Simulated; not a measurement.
# LuHf2O2: from a guess to a relaxed structure, part 2 of 2

Aim: relax a trial structure of LuHf2O2 and see where it ends.

DFT PBE, scalar-relativistic, plane waves, PAW. Earlier steps stand in the parts before.

### Step 4. Final relaxation

The end of the coarse run is made exact in the group found at a tolerance of 0.06 Å and reduced to its primitive cell.

Input file input.yaml:

```yaml
crystal:
  lattice:
    - [3.4286863427, 0.0, 0.0]
    - [-1.7143431713, 2.9693294744, 0.0]
    - [0.0, 0.0, 8.8427248221]
  atoms:
    - { symbol: Lu, position: [0.0, 0.0, 0.0] }
    - { symbol: Hf, position: [0.6666666667, 0.3333333333, 0.6789257009] }
    - { symbol: Hf, position: [0.3333333333, 0.6666666667, 0.3210742991] }
    - { symbol: O, position: [0.6666666667, 0.3333333333, 0.4056957642] }
    - { symbol: O, position: [0.3333333333, 0.6666666667, 0.5943042358] }
basis:
  ecutwfc: 420
kpoints:
  mp_grid: { grid: [12, 12, 4] }
hamiltonian:
  xc: pbe
scf:
  occupations: { method: gaussian, width: 0.1 }
output:
  forces: true
  stress: true
  eigenvalues: true
  write_density: true
  write_potential: true
  elf: true
  volumetric_format: npy
relax:
  adjacent_minimum: "off"
  f_tol: 0.01
  max_steps: 80
  cell: { stress_tol: 0.05 }
```

Command:

```bash
$ dft run input.yaml --threads 1 --pin off --max-ram 2560MiB --backend cpu --events-out ev --progress --plain --runs-dir out
```

What it wrote:

```text
Warning: RAYON_NUM_THREADS=1 ignored (pool sized by the plan → 1); use --threads N
Engine: dft, x86_64-unknown-linux-gnu
Pseudopotentials: kind: paw
Pseudopotential: Lu, paw, valence charge 25, recommended cutoff 420 eV (normal), Lu.paw
Pseudopotential: Hf, paw, valence charge 26, recommended cutoff 420 eV (normal), Hf.paw
Pseudopotential: O, paw, valence charge 6, recommended cutoff 420 eV (normal), O.paw
Functional definition: PBE
  parameter kappa = 0.804
  parameter beta = 0.06672455060314922
  exchange = pbe_x(kappa = kappa, mu = beta*pi^2/3)
  correlation = pbe_c(beta = beta)
Crystal: 5 atoms, lattice volume = 90.027 Å³
Basis set: ecut = 420 eV, 1757 PW (Γ), exchange–correlation on 48×48×120 points (8 copies of the dense FFT grid, shifted against one another)
Bands: 54, of which v1, the nominal top of the filled ones, is band 45 counted from 1 (44 counted from 0)
Symmetry: 12 space group operations
Space group: P-3m1 (ITA 164), of the structure as read, at distance tolerance 4.5e-5 Å
k-points: 69 of 576
Non-local potential: Lu, projectors of the file, l = 0: 3, l = 1: 2, l = 2: 2, l = 3: 3
Non-local potential: Hf, projectors of the file, l = 0: 3, l = 1: 2, l = 2: 2, l = 3: 3
Non-local potential: O, projectors of the file, l = 0: 2, l = 1: 2, l = 2: 1
PAW form: soft (Blöchl's): semilocal exchange-correlation on the pseudo side does not see the compensation charge
PAW one-centre angular grid: Lu, 590 points (default); XC on 64 Gauss nodes
PAW one-centre angular grid: Hf, 590 points (default); XC on 64 Gauss nodes
PAW one-centre angular grid: O, 110 points (default); XC on 64 Gauss nodes
Initial density: superposition of atomic densities (neutral atoms: chi_scale 0, normalization atom), corrected by the library's trained network
Initial wavefunctions: pseudopotential atomic-orbital guess
Functional: x = pbe(κ = 0.804, μ = 0.2195149727645171), c = pbe(β = 0.06672455060314922)
SCF iter   1: F=—  HF=-47313.849160 eV  |F-HF|=—  |Δ(HF+E_count)|=         —  Δρ=1.02e-2  dr2=1.06e0  ethr=1.77e-3  ⟨swp⟩=5.9  Hψ=14812  notcnv=0
preconditioner: auto → LDOS  [metal: Δε(μ)=0.003 eV  Ē_g=16.277 eV  σ=0.100 eV  W_gap=0.02  n_scr=36 (ndim 8)  ℏωp=35.7 eV  f_vac=0.010  D(μ)=7.53/eV (n_scr^D=82)  β→1.0]
SCF iter   2: F=—  HF=-47313.786798 eV  |F-HF|=—  |Δ(HF+E_count)|=   6.24e-2  Δρ=6.96e-3  dr2=1.24e-1  ethr=1.19e-3  ⟨swp⟩=2.8  Hψ=7070  notcnv=0  defer=235
SCF iter   3: F=—  HF=-47313.782372 eV  |F-HF|=—  |Δ(HF+E_count)|=   4.43e-3  Δρ=5.13e-3  dr2=1.23e-1  ethr=1.40e-4  ⟨swp⟩=2.2  Hψ=6944  notcnv=0  defer=235
SCF iter   4: F=—  HF=-47313.770716 eV  |F-HF|=—  |Δ(HF+E_count)|=   1.17e-2  Δρ=1.69e-3  dr2=4.19e-3  ethr=1.38e-4  ⟨swp⟩=2.2  Hψ=6466  notcnv=0  defer=235
SCF iter   5: F=—  HF=-47313.770137 eV  |F-HF|=—  |Δ(HF+E_count)|=   5.80e-4  Δρ=1.25e-3  dr2=2.25e-3  ethr=4.71e-6  ⟨swp⟩=3.0  Hψ=9096  notcnv=0  defer=233
SCF iter   6: F=—  HF=-47313.769299 eV  |F-HF|=—  |Δ(HF+E_count)|=   8.38e-4  Δρ=4.04e-4  dr2=1.60e-4  ethr=2.52e-6  ⟨swp⟩=3.0  Hψ=7445  notcnv=0  defer=233
SCF iter   7: F=—  HF=-47313.769341 eV  |F-HF|=—  |Δ(HF+E_count)|=   4.26e-5  Δρ=1.52e-4  dr2=1.69e-5  ethr=1.79e-7  ⟨swp⟩=2.1  Hψ=6299  notcnv=0  defer=233
SCF iter   8: F=—  HF=-47313.769491 eV  |F-HF|=—  |Δ(HF+E_count)|=   1.49e-4  Δρ=6.31e-5  dr2=3.71e-6  ethr=1.90e-8  ⟨swp⟩=2.6  Hψ=7643  notcnv=0  defer=233
SCF iter   9: F=—  HF=-47313.769492 eV  |F-HF|=—  |Δ(HF+E_count)|=   1.04e-6  Δρ=1.71e-5  dr2=2.52e-7  ethr=4.17e-9  ⟨swp⟩=2.0  Hψ=5803  notcnv=0  defer=233
SCF iter  10: F=-47313.769492 eV  HF=-47313.769492 eV  |F-HF|=1.14e-8  |Δ(HF+E_count)|=   5.15e-8  Δρ=4.10e-6  dr2=2.19e-8  ethr=1.12e-10  ⟨swp⟩=17.8  Hψ=36719  notcnv=0
SCF 1 converged in 10 iterations: F = -47313.769492 eV  dr2 = 2.19e-8
  Residual-converged pass: ⟨swp⟩=1.0  Hψ=4003  notcnv=0  max |occ|·‖R‖ = 7.1e-9 eV (tolerance 1.0e-8 eV)  dr2=2.19e-8  dr2_onsite=2.41e-9  max |Δocc| = 5.3e-11
relax step   1: F+E_penalty+E_count = -47313.76949194 eV  Δ(F+E_penalty+E_count) = +0.000e0 eV  max|allowed force component| = 8.861e-2 eV/Å  Δτ_max = 0.0000 Å  P = +0.074 GPa  Ω = 90.027 Å³  (10 SCF iters, dr2 threshold 1.00e-7 eV, accepted)
Crystal: 5 atoms, lattice volume = 89.796 Å³
Initial density: handed on by an earlier stage of this run
Initial wavefunctions: those handed on with the density
iter 1 solved again at ethr=3.07e-5 eV; its pass at ethr=3.10e-3 eV (dr2=2.73e-2 eV) is discarded
SCF iter   1: F=—  HF=-47313.772821 eV  |F-HF|=—  |Δ(HF+E_count)|=         —  Δρ=2.05e-3  dr2=2.72e-2  ethr=3.07e-5  ⟨swp⟩=1.3  Hψ=14296  notcnv=0
preconditioner: auto → LDOS  [metal: Δε(μ)=0.001 eV  Ē_g=16.254 eV  σ=0.100 eV  W_gap=0.01  n_scr=36 (ndim 8)  ℏωp=35.7 eV  f_vac=0.014  D(μ)=7.49/eV (n_scr^D=82)  β→1.0]
SCF iter   2: F=—  HF=-47313.771309 eV  |F-HF|=—  |Δ(HF+E_count)|=   1.51e-3  Δρ=1.32e-3  dr2=3.65e-3  ethr=3.06e-5  ⟨swp⟩=2.0  Hψ=4712  notcnv=0
SCF iter   3: F=—  HF=-47313.771057 eV  |F-HF|=—  |Δ(HF+E_count)|=   2.51e-4  Δρ=9.29e-4  dr2=4.15e-3  ethr=4.10e-6  ⟨swp⟩=2.2  Hψ=6562  notcnv=0
SCF iter   4: F=—  HF=-47313.770630 eV  |F-HF|=—  |Δ(HF+E_count)|=   4.27e-4  Δρ=4.61e-4  dr2=6.53e-4  ethr=4.10e-6  ⟨swp⟩=2.0  Hψ=6577  notcnv=0
SCF iter   5: F=—  HF=-47313.770539 eV  |F-HF|=—  |Δ(HF+E_count)|=   9.15e-5  Δρ=2.26e-4  dr2=4.88e-5  ethr=7.34e-7  ⟨swp⟩=2.0  Hψ=7142  notcnv=0  defer=1
SCF iter   6: F=—  HF=-47313.770692 eV  |F-HF|=—  |Δ(HF+E_count)|=   1.54e-4  Δρ=8.07e-5  dr2=8.85e-6  ethr=5.48e-8  ⟨swp⟩=3.0  Hψ=6764  notcnv=0  defer=1
SCF iter   7: F=—  HF=-47313.770692 eV  |F-HF|=—  |Δ(HF+E_count)|=   4.60e-8  Δρ=3.52e-5  dr2=1.08e-6  ethr=9.94e-9  ⟨swp⟩=2.0  Hψ=6520  notcnv=0  defer=1
SCF iter   8: F=—  HF=-47313.770692 eV  |F-HF|=—  |Δ(HF+E_count)|=   2.10e-7  Δρ=2.04e-5  dr2=5.02e-7  ethr=5.51e-10  ⟨swp⟩=16.4  Hψ=43314  notcnv=0
SCF iter   9: F=-47313.770692 eV  HF=-47313.770692 eV  |F-HF|=4.42e-8  |Δ(HF+E_count)|=   4.15e-8  Δρ=6.18e-6  dr2=4.72e-8  ethr=5.51e-10  ⟨swp⟩=10.8  Hψ=32046  notcnv=0
SCF 2 converged in 9 iterations: F = -47313.770692 eV  dr2 = 4.72e-8
  Residual-converged pass: ⟨swp⟩=1.0  Hψ=4005  notcnv=0  max |occ|·‖R‖ = 7.1e-9 eV (tolerance 1.0e-8 eV)  dr2=4.72e-8  dr2_onsite=2.10e-8  max |Δocc| = 7.4e-11
relax step   2: F+E_penalty+E_count = -47313.77069207 eV  Δ(F+E_penalty+E_count) = -1.200e-3 eV  max|allowed force component| = 5.285e-2 eV/Å  Δτ_max = 0.0097 Å  P = +0.110 GPa  Ω = 89.796 Å³  energy of the carried Pulay correction = +4.694e-4 eV  (9 SCF iters, dr2 threshold 4.91e-7 eV, accepted)
Crystal: 5 atoms, lattice volume = 89.929 Å³
iter 1 solved again at ethr=1.11e-6 eV; its pass at ethr=3.10e-3 eV (dr2=9.86e-4 eV) is discarded
SCF iter   1: F=—  HF=-47313.771072 eV  |F-HF|=—  |Δ(HF+E_count)|=         —  Δρ=5.99e-4  dr2=1.01e-3  ethr=1.11e-6  ⟨swp⟩=2.2  Hψ=17224  notcnv=0
preconditioner: auto → LDOS  [metal: Δε(μ)=0.006 eV  Ē_g=16.255 eV  σ=0.100 eV  W_gap=0.03  n_scr=36 (ndim 8)  ℏωp=35.7 eV  f_vac=0.015  D(μ)=7.47/eV (n_scr^D=82)  β→1.0]
SCF iter   2: F=—  HF=-47313.771009 eV  |F-HF|=—  |Δ(HF+E_count)|=   6.27e-5  Δρ=3.22e-4  dr2=1.22e-4  ethr=1.11e-6  ⟨swp⟩=2.0  Hψ=5930  notcnv=0
SCF iter   3: F=—  HF=-47313.771148 eV  |F-HF|=—  |Δ(HF+E_count)|=   1.38e-4  Δρ=1.98e-4  dr2=1.34e-4  ethr=1.37e-7  ⟨swp⟩=2.4  Hψ=7359  notcnv=0
SCF iter   4: F=—  HF=-47313.771131 eV  |F-HF|=—  |Δ(HF+E_count)|=   1.69e-5  Δρ=7.24e-5  dr2=7.10e-6  ethr=1.37e-7  ⟨swp⟩=2.0  Hψ=6605  notcnv=0
SCF iter   5: F=—  HF=-47313.771129 eV  |F-HF|=—  |Δ(HF+E_count)|=   2.16e-6  Δρ=3.26e-5  dr2=1.29e-6  ethr=7.97e-9  ⟨swp⟩=3.1  Hψ=8435  notcnv=0
SCF iter   6: F=—  HF=-47313.771128 eV  |F-HF|=—  |Δ(HF+E_count)|=   5.94e-7  Δρ=1.53e-5  dr2=4.01e-7  ethr=4.00e-10  ⟨swp⟩=14.4  Hψ=43189  notcnv=0
SCF iter   7: F=-47313.771128 eV  HF=-47313.771128 eV  |F-HF|=3.18e-8  |Δ(HF+E_count)|=   4.78e-8  Δρ=6.55e-6  dr2=4.24e-8  ethr=4.00e-10  ⟨swp⟩=11.0  Hψ=35495  notcnv=0
SCF 3 converged in 7 iterations: F = -47313.771128 eV  dr2 = 4.24e-8
relax step   3: F+E_penalty+E_count = -47313.77112797 eV  Δ(F+E_penalty+E_count) = -4.359e-4 eV  max|allowed force component| = 3.670e-2 eV/Å  Δτ_max = 0.0050 Å  P = -0.012 GPa  Ω = 89.929 Å³  energy of the carried Pulay correction = +1.992e-4 eV  (7 SCF iters, dr2 threshold 3.56e-7 eV, accepted)
[... 13 lines left out ...]
relax step   4: F+E_penalty+E_count = -47313.77181653 eV  Δ(F+E_penalty+E_count) = -6.886e-4 eV  max|allowed force component| = 3.752e-2 eV/Å  Δτ_max = 0.0126 Å  P = +0.272 GPa  Ω = 89.813 Å³  energy of the carried Pulay correction = +4.349e-4 eV  (8 SCF iters, dr2 threshold 8.42e-8 eV, accepted)
[... 11 lines left out ...]
relax step   5: F+E_penalty+E_count = -47313.77137782 eV  Δ(F+E_penalty+E_count) = +4.387e-4 eV  max|allowed force component| = 9.814e-3 eV/Å  Δτ_max = 0.0058 Å  P = -0.157 GPa  Ω = 90.098 Å³  energy of the carried Pulay correction = -1.431e-4 eV  (7 SCF iters, dr2 threshold 2.86e-7 eV, accepted)
[... 11 lines left out ...]
relax step   6: F+E_penalty+E_count = -47313.77170068 eV  Δ(F+E_penalty+E_count) = -3.229e-4 eV  max|allowed force component| = 3.084e-4 eV/Å  Δτ_max = 0.0027 Å  P = -0.003 GPa  Ω = 89.979 Å³  energy of the carried Pulay correction = +9.753e-5 eV  (7 SCF iters, dr2 threshold 9.65e-8 eV, accepted)
Initial wavefunctions: pseudopotential atomic-orbital guess (no wavefunctions were taken with the density)
iter 1 solved again at ethr=1.39e-7 eV; its pass at ethr=3.10e-3 eV (dr2=1.24e-4 eV) is discarded
SCF iter   1: F=—  HF=-47313.771471 eV  |F-HF|=—  |Δ(HF+E_count)|=         —  Δρ=5.90e-5  dr2=1.97e-7  ethr=1.39e-7  ⟨swp⟩=4.5  Hψ=28298  notcnv=0
preconditioner: auto → LDOS  [metal: Δε(μ)=0.002 eV  Ē_g=16.248 eV  σ=0.100 eV  W_gap=0.01  n_scr=36 (ndim 8)  ℏωp=35.7 eV  f_vac=0.015  D(μ)=7.48/eV (n_scr^D=82)  β→1.0]
SCF iter   2: F=—  HF=-47313.771609 eV  |F-HF|=—  |Δ(HF+E_count)|=   1.38e-4  Δρ=8.13e-6  dr2=7.68e-8  ethr=2.21e-10  ⟨swp⟩=3.3  Hψ=9807  notcnv=0
SCF iter   3: F=—  HF=-47313.771609 eV  |F-HF|=—  |Δ(HF+E_count)|=   1.91e-9  Δρ=3.95e-6  dr2=9.29e-9  ethr=8.63e-11  ⟨swp⟩=2.0  Hψ=6805  notcnv=0
SCF iter   4: F=—  HF=-47313.771609 eV  |F-HF|=—  |Δ(HF+E_count)|=   1.79e-9  Δρ=1.87e-6  dr2=9.26e-9  ethr=1.04e-11  ⟨swp⟩=3.0  Hψ=9538  notcnv=0
SCF iter   5: F=—  HF=-47313.771609 eV  |F-HF|=—  |Δ(HF+E_count)|=  1.46e-10  Δρ=1.44e-6  dr2=5.23e-9  ethr=1.04e-11  ⟨swp⟩=2.3  Hψ=6509  notcnv=0
SCF iter   6: F=—  HF=-47313.771609 eV  |F-HF|=—  |Δ(HF+E_count)|=  7.42e-10  Δρ=7.06e-7  dr2=2.05e-9  ethr=5.88e-12  ⟨swp⟩=2.0  Hψ=5698  notcnv=0
SCF iter   7: F=—  HF=-47313.771609 eV  |F-HF|=—  |Δ(HF+E_count)|=  1.60e-10  Δρ=2.50e-7  dr2=1.94e-10  ethr=2.30e-12  ⟨swp⟩=1.7  Hψ=4208  notcnv=0
SCF iter   8: F=-47313.771609 eV  HF=-47313.771609 eV  |F-HF|=2.18e-11  |Δ(HF+E_count)|=  1.46e-11  Δρ=9.03e-8  dr2=1.45e-11  ethr=1.00e-12  ⟨swp⟩=7.3  Hψ=25774  notcnv=0
SCF 7 converged in 8 iterations: F = -47313.771609 eV  dr2 = 1.45e-11
relax step   7: F+E_penalty+E_count = -47313.77160884 eV  Δ(F+E_penalty+E_count) = +9.184e-5 eV  max|allowed force component| = 4.040e-4 eV/Å  Δτ_max = 0.0000 Å  P = -0.003 GPa  Ω = 89.979 Å³  stress off target by 1.11e-2 GPa  SCF on the basis re-selected at this cell (its energy is not comparable with the rows above)  (8 SCF iters)
basis re-selected at this cell: Δ(F+E_penalty+E_count) = +9.184e-5 eV, ΔP = -0.000 GPa vs the last step (what re-selecting the basis moved, of the pressure what is left beyond the Pulay correction that the steps carried, after the strain that the cell walked since its last selection, with what the two solves' SCF thresholds leave and, on support functions, any second-order correction that the steps lacked; it is no measure of the basis error at this ecutwfc). This SCF's stress stands 1.11e-2 GPa from its target on what of the cell is left free (relax.cell.stress_tol is 5.00e-2 GPa) and its largest allowed force component is 4.04e-4 eV/Å (relax.f_tol is 1.00e-2 eV/Å): within both
SCF converged after 8 iterations
Free energy (F): -47313.771609 eV
Harris-Foulkes:  -47313.771609 eV  (|F-HF|=2.18e-11)
Internal energy: -47313.734199 eV  (E = F + TS)
E sigma→0 (E₀):  -47313.752904 eV
Entropy (-TS):   -0.037410 eV (-7.482 meV/atom)
Fermi energy:    16.014655 eV
--- Per-component energies (eV) ---
  E_band       = -68.248638
  E_kinetic    = 1610.012963
  E_local      = -18596.088923  (includes V_loc(G=0)·N_el)
  E_nonlocal   = -1816.563959
  E_hartree    = 8289.008340
  E_xc         = -963.340554
  E_vxc        = -975.746756  (∫ρ·V_xc dr)
  E_paw        = -21543.420285  (= ΣΔE_a)
  E_vpaw       = 3132.116399  (= ΣTr[D̂ρ^β])
  E_aug_tail   = 0.004933  (compensation charges beyond the density's cutoff)
  E_ewald      = -14293.346715
  E_smearing   = -0.037410  (= −TS)
  E_closure    = 0.000000  (closes the sum)
  Σ components = -47313.771609   (vs F -47313.771609, Δ=0.00e0)
--- Forces (eV/Å), atoms counted from 1 ---
  atom   1  Lu     0.00000000     0.00000000     0.00000000
  atom   2  Hf    -0.00000000     0.00000000     0.00040397
  atom   3  Hf    -0.00000000    -0.00000000    -0.00040397
  atom   4  O      0.00000000     0.00000000     0.00007651
  atom   5  O     -0.00000000    -0.00000000    -0.00007651
  max |Σ_I F_I| component: 5.55e-17 eV/Å
--- Stress (GPa, compression-positive) ---
       -0.010379       0.000000       0.000000
        0.000000      -0.010379       0.000000
        0.000000       0.000000       0.011097
  P = ⅓ Tr σ = -0.0032 GPa (-0.032 kbar)
--- Band table (eV; the first three rows and the last of 69) ---
  k-point 0: bands = ["-47.0167", "-47.0135", "-39.7810", "-15.8065", "-15.6586", "-15.5496", "-15.5496", "-15.5382", "-15.5382", "-10.3807", "-10.3107", "-10.3107", "-4.7930", "-4.0446", "3.0476", "3.0506", "3.0506", "3.0540", "3.0540", "3.0558", "3.0805", "3.0805", "3.0891", "3.0891", "3.1080", "3.1303", "3.1304", "3.1669", "8.4224", "9.1334", "9.1334", "9.7384", "9.7384", "10.3876", "11.0198", "11.3504", "11.4521", "11.4521", "11.4675", "11.4678", "11.5058", "11.5058", "14.9340", "15.1339", "17.5879", "17.6278", "17.6278", "18.3047", "18.3047", "18.4303", "19.1019", "19.1019", "20.2433", "20.2433"]
  k-point 1: bands = ["-47.0167", "-47.0135", "-39.7810", "-15.8076", "-15.6574", "-15.5497", "-15.5497", "-15.5382", "-15.5382", "-10.3810", "-10.3107", "-10.3107", "-4.7920", "-4.0451", "3.0476", "3.0506", "3.0506", "3.0540", "3.0540", "3.0558", "3.0806", "3.0806", "3.0890", "3.0890", "3.1082", "3.1303", "3.1305", "3.1668", "8.4300", "9.1341", "9.1341", "9.7379", "9.7379", "10.1200", "11.3505", "11.4521", "11.4521", "11.4606", "11.4675", "11.4683", "11.5057", "11.5057", "14.2043", "15.7149", "17.5919", "17.6952", "17.6952", "18.1435", "18.1435", "18.3701", "19.2319", "19.2319", "20.1029", "20.1029"]
  k-point 2: bands = ["-47.0167", "-47.0135", "-39.7810", "-15.8087", "-15.6563", "-15.5497", "-15.5497", "-15.5382", "-15.5382", "-10.3813", "-10.3107", "-10.3107", "-4.7910", "-4.0456", "3.0476", "3.0506", "3.0506", "3.0540", "3.0540", "3.0558", "3.0806", "3.0806", "3.0890", "3.0890", "3.1083", "3.1303", "3.1305", "3.1666", "8.4377", "9.1346", "9.1346", "9.7370", "9.7370", "9.9589", "11.3507", "11.4521", "11.4521", "11.4675", "11.4684", "11.5056", "11.5056", "11.8582", "13.7310", "15.9680", "17.6498", "17.8598", "17.8598", "17.9089", "17.9089", "18.2538", "19.3350", "19.3350", "20.0119", "20.0119"]
  k-point 68: bands = ["-46.9961", "-46.9961", "-39.7554", "-15.9440", "-15.9440", "-15.7846", "-15.7611", "-15.6372", "-15.6372", "-10.6027", "-10.6027", "-10.3124", "-3.8753", "-3.8753", "3.0551", "3.0551", "3.0572", "3.0572", "3.0656", "3.0689", "3.0807", "3.0807", "3.0816", "3.0871", "3.1053", "3.1053", "3.1096", "3.1096", "8.6744", "9.1644", "9.1644", "10.6908", "10.8883", "10.8883", "11.3746", "11.4419", "11.4603", "11.4603", "11.4752", "11.4752", "11.5053", "14.5793", "15.0966", "15.5850", "15.5850", "15.9644", "15.9644", "17.7216", "17.9376", "19.4054", "19.4054", "20.0822", "20.0822", "21.5651"]
--- Relaxed structure (6 steps of the walk, 6 accepted, 1 SCFs on fresh bases) ---
  F+E_penalty+E_count = -47313.77160884 eV   max|allowed force component| = 4.040e-4 eV/Å   (the final SCF, on the basis selected at the relaxed cell)
  cell:  # Å, volume = 89.9788 Å³
    - [3.4177126504796007, -2.8775138616852003e-11, -3.417881705237255e-19]
    - [-1.7088563252148805, 2.959825978165168, 1.7089408526435742e-19]
    - [-8.81485921224177e-19, 1.4842679260936622e-29, 8.89484558921453]
  atoms:
    - { symbol: Lu, position: [-3.3209648122874467e-35, 6.48607694396979e-36, 3.923504374220342e-20] }
    - { symbol: Hf, position: [0.6666666666666667, 0.3333333333333333, 0.6816955880443248] }
    - { symbol: Hf, position: [0.33333333333333337, 0.6666666666666667, 0.31830441195567505] }
    - { symbol: O, position: [0.6666666666666667, 0.3333333333333333, 0.40329942997745677] }
    - { symbol: O, position: [0.33333333333333337, 0.6666666666666667, 0.5967005700225432] }
```

Run time: 2.9 min. Hardware: 1 thread of Intel Xeon Platinum 8259CL at 2.50GHz (Skylake/Cascade Lake), shared host; peak memory 0.63 GiB.

Step by step:

| step | energy from step 1 (eV/cell) | largest force component (eV/Å) | pressure (GPa) | volume (Å³) |
| --- | --- | --- | --- | --- |
| 1 | 0.0000 | 0.0886 | 0.07 | 90.03 |
| 2 | -0.0012 | 0.0529 | 0.11 | 89.80 |
| 3 | -0.0016 | 0.0367 | -0.01 | 89.93 |
| 4 | -0.0023 | 0.0375 | 0.27 | 89.81 |
| 5 | -0.0019 | 0.0098 | -0.16 | 90.10 |
| 6 | -0.0022 | 0.0003 | 0.00 | 89.98 |
| 7 | -0.0021 | 0.0004 | 0.00 | 89.98 |

Step 1 is the start. Step 7 repeats the geometry before it on a plane-wave basis chosen anew for that cell, so its energy need not be comparable with the rows above.

|  | before | after | change |
| --- | --- | --- | --- |
| a (Å) | 3.429 | 3.418 | -0.3 % |
| b (Å) | 3.429 | 3.418 | -0.3 % |
| c (Å) | 8.843 | 8.895 | +0.6 % |
| volume (Å³/atom) | 18.01 | 18.00 | -0.1 % |
| shortest distance (Å) | 2.116 | 2.113 | -0.1 % |
| space group (0.01 Å) | P-3m1 | P-3m1 | same |

Forces and stress were held to the start's 12 operations: a distortion of lower symmetry was not tested.

Density in a lattice plane of the grid's cell (edges 3.42 and 8.89 Å, at 0.333 of the third edge), which holds Hf and O.

Ten even steps from ' ' (0.08 e/Å³) to '@' (27.95 e/Å³):
```
                    
                    
                    
                    
            ::::..  
          ::%%@@==  
          ::##%%--  
            ....    
                    
                    
            ....    
            ::::..  
              ..    
                    
                    
                    
                    
                    
                    
                    
```
Columns run along the first of these edges and rows up along the second, over one cell in 10 and 20 even steps from the bottom left corner. Atoms in the plane (fractional): Hf at (0.67, 0.68), O at (0.67, 0.40).

ELF in the same plane.

Ten even steps from '0' (0.04) to '9' (0.84):
```
0111136641
1001368874
4334555555
3554211211
0231168972
0110399996
0331299995
1563047851
1452000100
0010147752
1000599997
1001695388
0110399995
0221036641
0111011110
3333333333
4444556665
1111245542
0111014420
1331014420
```
Columns run along the first of these edges and rows up along the second, over one cell in 10 and 20 even steps from the bottom left corner. Atoms in the plane (fractional): Hf at (0.67, 0.68), O at (0.67, 0.40).

Both are smooth fields of the valence electrons: close to the nuclei they are not physical.

Outside the cores ELF peaks at 0.84 in the shell around O, 0.6 Å from O; 0.83 between the atoms, 2.1 Å from Hf.

### Step 5. Results

What follows sums up all 2 parts. Changes of volume or cell count from the first structure of part 1.

| quantity | value |
| --- | --- |
| symmetry at the end (tolerance 0.05 Å) | space group P-3m1 (No. 164) |
| conventional cell | a = 3.418 Å, b = 3.418 Å, c = 8.895 Å, α = 90.00°, β = 90.00°, γ = 120.00° |
| volume | 18.00 Å³/atom |
| energy over the elements (uncorrected; H, N, O, F and Cl as molecules) | -1.73 eV/atom |
| gap on the mesh | none (metal) |

**Reading.** The space group P-3m1 (No. 164) is kept, and the volume per atom shrinks by 13.1 % from the first guess. It lies below the elements, which doesn't yet make it stable: competing phases were not computed in this session. No finished test with a distortion of lower symmetry is shown, so the end may be a saddle point. Spin-orbit coupling is left out for Hf, Lu. The final runs have no spin polarisation, so no magnetic state was tried and one may lie lower.
